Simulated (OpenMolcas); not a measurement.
# Mn⁴⁺ among point charges: CASSCF and CASPT2 levels and susceptibility, part 2 of 2

How does a field of 4 point charges split the states of Mn⁴⁺, and what χT follows?

OpenMolcas 26.06; ANO-RCC-VDZP, DKH2, active space 3 electrons in 5 orbitals (3d), orbitals: per spin and parity. Surroundings: 4 point charges of -1 e arranged as a tetrahedron (Td), 1.76 Å from the ion.

### Step 6. CASPT2: IPEA 0.25, imaginary shift 0.1 (closed shells correlated: 3s 3p)

File a.inp:

```
>>> COPY JOB001 $Project.JobIph
&CASPT2
Multistate=10 1 2 3 4 5 6 7 8 9 10
NoMult
Frozen=5
IPEA=0.25
Imaginary=0.1
MaxIter=60
WThr=0.0 0.3 0.05
PrWF=0.5
NoMix
>>> COPY JOB002 $Project.JobIph
&CASPT2
Multistate=40 1 2 3 4 5 6 7 8 9 10 11 12 13 14 15 16 17 18 19 20 21 22
23 24 25 26 27 28 29 30 31 32 33 34 35 36 37 38 39 40
NoMult
Frozen=5
IPEA=0.25
Imaginary=0.1
MaxIter=60
WThr=0.0 0.3 0.05
PrWF=0.5
NoMix
```

The log of the run:

```text
Orbital specifications:
      -----------------------

      Symmetry species                           1
                                                 a
      Frozen orbitals                            5
      Inactive orbitals                          4
      Active orbitals                            5
      Secondary orbitals                        20
      Deleted orbitals                           0
      Number of basis functions                 34
Type of calculation                        SS-CASPT2
      Fock operator                              state-specific
      IPEA shift                                 0.25
      Real shift                                 0.00
      Imaginary shift                            0.10
      The input orbitals will be transformed to quasi-canonical
Reference energy:       -1158.3671647464
      E2 (Non-variational):      -0.2283273755
      Shift correction:          -0.0000531054
      E2 (Variational):          -0.2283804809
      Total energy:           -1158.5955452273
      Residual norm:              0.0000001970
      Reference weight:           0.96766
      Contributions to the CASPT2 correlation energy
      Active & Virtual Only:         -0.0116522803
      One Inactive Excited:          -0.0998878471
      Two Inactive Excited:          -0.1167872482
Reference energy:       -1158.3671647464
      E2 (Non-variational):      -0.2279956298
      Shift correction:          -0.0000527360
      E2 (Variational):          -0.2280483659
      Total energy:           -1158.5952131123
      Residual norm:              0.0000001850
      Reference weight:           0.96777
      Contributions to the CASPT2 correlation energy
      Active & Virtual Only:         -0.0115683434
      One Inactive Excited:          -0.0997545880
      Two Inactive Excited:          -0.1166726984
::    CASPT2 Root  1     Total energy:  -1158.59554523
::    CASPT2 Root  2     Total energy:  -1158.59521311
::    CASPT2 Root  3     Total energy:  -1158.59639193
::    CASPT2 Root  4     Total energy:  -1158.59244498
::    CASPT2 Root  5     Total energy:  -1158.59186393
::    CASPT2 Root  6     Total energy:  -1158.59198927
::    CASPT2 Root  7     Total energy:  -1158.58545970
::    CASPT2 Root  8     Total energy:  -1158.51640580
::    CASPT2 Root  9     Total energy:  -1158.51638125
::    CASPT2 Root 10     Total energy:  -1158.51638536
Orbital specifications:
      -----------------------

      Symmetry species                           1
                                                 a
      Frozen orbitals                            5
      Inactive orbitals                          4
      Active orbitals                            5
      Secondary orbitals                        20
      Deleted orbitals                           0
      Number of basis functions                 34
Type of calculation                        SS-CASPT2
      Fock operator                              state-specific
      IPEA shift                                 0.25
      Real shift                                 0.00
      Imaginary shift                            0.10
      The input orbitals will be transformed to quasi-canonical
Reference energy:       -1158.2725848690
      E2 (Non-variational):      -0.2387791443
      Shift correction:          -0.0000627416
      E2 (Variational):          -0.2388418859
      Total energy:           -1158.5114267549
      Residual norm:              0.0000001482
      Reference weight:           0.96488
      Contributions to the CASPT2 correlation energy
      Active & Virtual Only:         -0.0138322676
      One Inactive Excited:          -0.1053481285
      Two Inactive Excited:          -0.1195987481
Reference energy:       -1158.2725848690
      E2 (Non-variational):      -0.2388175367
      Shift correction:          -0.0000627340
      E2 (Variational):          -0.2388802707
      Total energy:           -1158.5114651396
      Residual norm:              0.0000001446
      Reference weight:           0.96487
      Contributions to the CASPT2 correlation energy
      Active & Virtual Only:         -0.0138235549
      One Inactive Excited:          -0.1053620214
      Two Inactive Excited:          -0.1196319603
::    CASPT2 Root  1     Total energy:  -1158.51142675
::    CASPT2 Root  2     Total energy:  -1158.51146514
::    CASPT2 Root  3     Total energy:  -1158.51146155
::    CASPT2 Root  4     Total energy:  -1158.51064047
::    CASPT2 Root  5     Total energy:  -1158.51066339
::    CASPT2 Root  6     Total energy:  -1158.51002585
::    CASPT2 Root  7     Total energy:  -1158.50994114
::    CASPT2 Root  8     Total energy:  -1158.50994445
::    CASPT2 Root  9     Total energy:  -1158.50918956
::    CASPT2 Root 10     Total energy:  -1158.48392112
::    CASPT2 Root 11     Total energy:  -1158.48384891
::    CASPT2 Root 12     Total energy:  -1158.48393927
::    CASPT2 Root 13     Total energy:  -1158.47655373
::    CASPT2 Root 14     Total energy:  -1158.47663009
::    CASPT2 Root 15     Total energy:  -1158.47672059
::    CASPT2 Root 16     Total energy:  -1158.47619698
::    CASPT2 Root 17     Total energy:  -1158.47624689
::    CASPT2 Root 18     Total energy:  -1158.47624784
::    CASPT2 Root 19     Total energy:  -1158.47619919
::    CASPT2 Root 20     Total energy:  -1158.47617663
::    CASPT2 Root 21     Total energy:  -1158.47441323
::    CASPT2 Root 22     Total energy:  -1158.47444655
::    CASPT2 Root 23     Total energy:  -1158.47439568
::    CASPT2 Root 24     Total energy:  -1158.47986269
::    CASPT2 Root 25     Total energy:  -1158.47974266
::    CASPT2 Root 26     Total energy:  -1158.47842180
::    CASPT2 Root 27     Total energy:  -1158.47838843
::    CASPT2 Root 28     Total energy:  -1158.47848942
::    CASPT2 Root 29     Total energy:  -1158.40220671
::    CASPT2 Root 30     Total energy:  -1158.40213514
```

Time for this run: 4.4 s (1 thread, shared host).

SS-CASPT2: lowest energy less the reference's lowest, -0.2286 hartree; reference weights 0.960 to 0.968.

States without spin-orbit coupling:

| state | degeneracy | E (cm-1) | free-ion L (%) |
| --- | --- | --- | --- |
| 4T1 | 3 | 0 | F (100) |
| 4T2 | 3 | 794 | F (100) |
| 4A2 | 1 | 2251 | F (100) |
| 4T1 | 3 | 17410 | P (100) |
| 2T2 | 3 | 18494 | G (100) |
| 2E | 2 | 18670 | G (96) |
| 2T1 | 3 | 18819 | G (98) |
| 2A1 | 1 | 18991 | G (100) |
| 2T1 | 3 | 24540 | P (62) |
| 2E | 2 | 25440 | D (98) |
| 2T2 | 3 | 25741 | D (95) |
| 2T1 | 3 | 26135 | H (99) |
| 2E | 2 | 26226 | H (96) |
| 2T2 | 3 | 26229 | H (95) |
| 2T1 | 3 | 26622 | H (62) |
| 2T1 | 3 | 42468 | F (100) |
| 2T2 | 3 | 42644 | F (100) |
| 2A2 | 1 | 42784 | F (100) |
| 2T2 | 3 | 66360 | D (100) |
| 2E | 2 | 66649 | D (100) |

With spin-orbit coupling:

| E (cm-1) | Degeneracy | Label | 2S+1 | g |
| --- | --- | --- | --- | --- |
| 0 | 4 | Γ8 | 4 |  |
| 210 | 2 | Γ7 | 4 | 1.81 1.81 1.81 |
| 580 | 4 | Γ8 | 4 |  |
| 1000 | 2 | Γ6 | 4 | 1.35 1.35 1.35 |
| 1270 | 2 | Γ7 | 4 | 3.81 3.81 3.81 |
| 1310 | 4 | Γ8 | 4 |  |
| 1600 | 2 | Γ6 | 4 | 0.65 0.65 0.65 |
| 1760 | 4 | Γ8 | 4 |  |
| 3020 | 4 | Γ8 | 4 |  |
| 17620 | 2 | Γ6 | 4 | 2.66 2.66 2.66 |
| 17780 | 4 | Γ8 | 4 |  |
| 18210 | 2 | Γ7 | 4 | 2.66 2.66 2.66 |
| 18210 | 4 | Γ8 | 4 |  |
| 18780 | 2 | Γ7 | 2 | 2.65 2.65 2.65 |
| 18920 | 4 | Γ8 | 2 |  |
| 19160 | 2 | Γ6 | 2 | 2.00 2.00 2.00 |
| 19460 | 4 | Γ8 | 2 |  |
| 19560 | 4 | Γ8 | 2 |  |
| 19670 | 2 | Γ6 | 2 | 3.98 3.98 3.98 |
| 24870 | 4 | Γ8 | 2 |  |
| 24940 | 2 | Γ6 | 2 | 1.57 1.57 1.57 |
| 26050 | 4 | Γ8 | 2 |  |
| 26460 | 4 | Γ8 | 2 |  |
| 26520 | 4 | Γ8 | 2 |  |

Powder χT (cm³ K/mol): 0.12 at 2 K, 0.12 at 5 K, 0.13 at 10 K, 0.15 at 20 K, 0.19 at 50 K, 0.28 at 100 K, 0.38 at 150 K, 0.50 at 200 K, 0.61 at 250 K, 0.72 at 300 K.

A ligand-field fit to the states below 45000 cm-1 gives 10Dq = -1185 cm-1, B = 1171 cm-1 and C = 4636 cm-1 (C/B = 3.96), with a deviation of 573 cm-1.

### Step 7. The methods side by side

A. CASSCF
B. SS-CASPT2, IPEA 0.25, imaginary shift 0.1 (closed shells correlated: 3s 3p)

```csv
method,ground state,first state of that spin (cm-1),first gap with spin-orbit (cm-1),χT at 300 K
A,4T1,4T2 828.2,205.6,0.73
B,4T1,4T2 793.9,209.9,0.72
```

### Step 8. What came out

The summary covers parts 1 to 2.

```
                                            quantity                                                                        value
                                              method  SS-CASPT2, IPEA 0.25, imaginary shift 0.1 (closed shells correlated: 3s 3p)
                              spin-free ground state                                              4T1, 3-fold in its orbital part
first state of the same spin within the active space                                                              4T2 at 794 cm⁻¹
                                        lowest level                                                                    4-fold Γ8
                                          next level                                                                   209.9 cm⁻¹
                                         χT at 300 K                                                               0.72 cm³ K/mol
                           effective moment at 300 K                                                                      2.41 μB
```

Cost by method:

| method | time of its own steps | time with the reference |
| --- | --- | --- |
| A. CASSCF | 11 s | 11 s |
| B. SS-CASPT2, IPEA 0.25, imaginary shift 0.1, +3s 3p | 4.4 s | 16 s |

Times are of one thread on a shared host.

In words: The spin-free ground state (4T1) comes to 100 % from free-ion F terms and keeps the highest spin of the shell. χT at 300 K is 0.72, against 1.88 cm³ K/mol for the spin alone, so spin-orbit coupling lowers it. A ligand-field fit to the states below 45000 cm-1 gives 10Dq = -1185 cm-1, B = 1171 cm-1 and C = 4636 cm-1 (C/B = 3.96), with a deviation of 573 cm-1. CASPT2 does not keep the components of a term degenerate, and the means are used. The field of point charges can differ much from that of real complexes. Point charges carry no covalency, so the field is a model and not that of real ligands.

Of two timed runs behind this, the shorter needed 4.4 s of wall time and the longer 11 s, on one thread (processor not recorded). Launch command: `OMP_NUM_THREADS=1 MOLCAS_MEM=1689 MOLCAS_PROJECT=a pymolcas a.inp > a.log`.
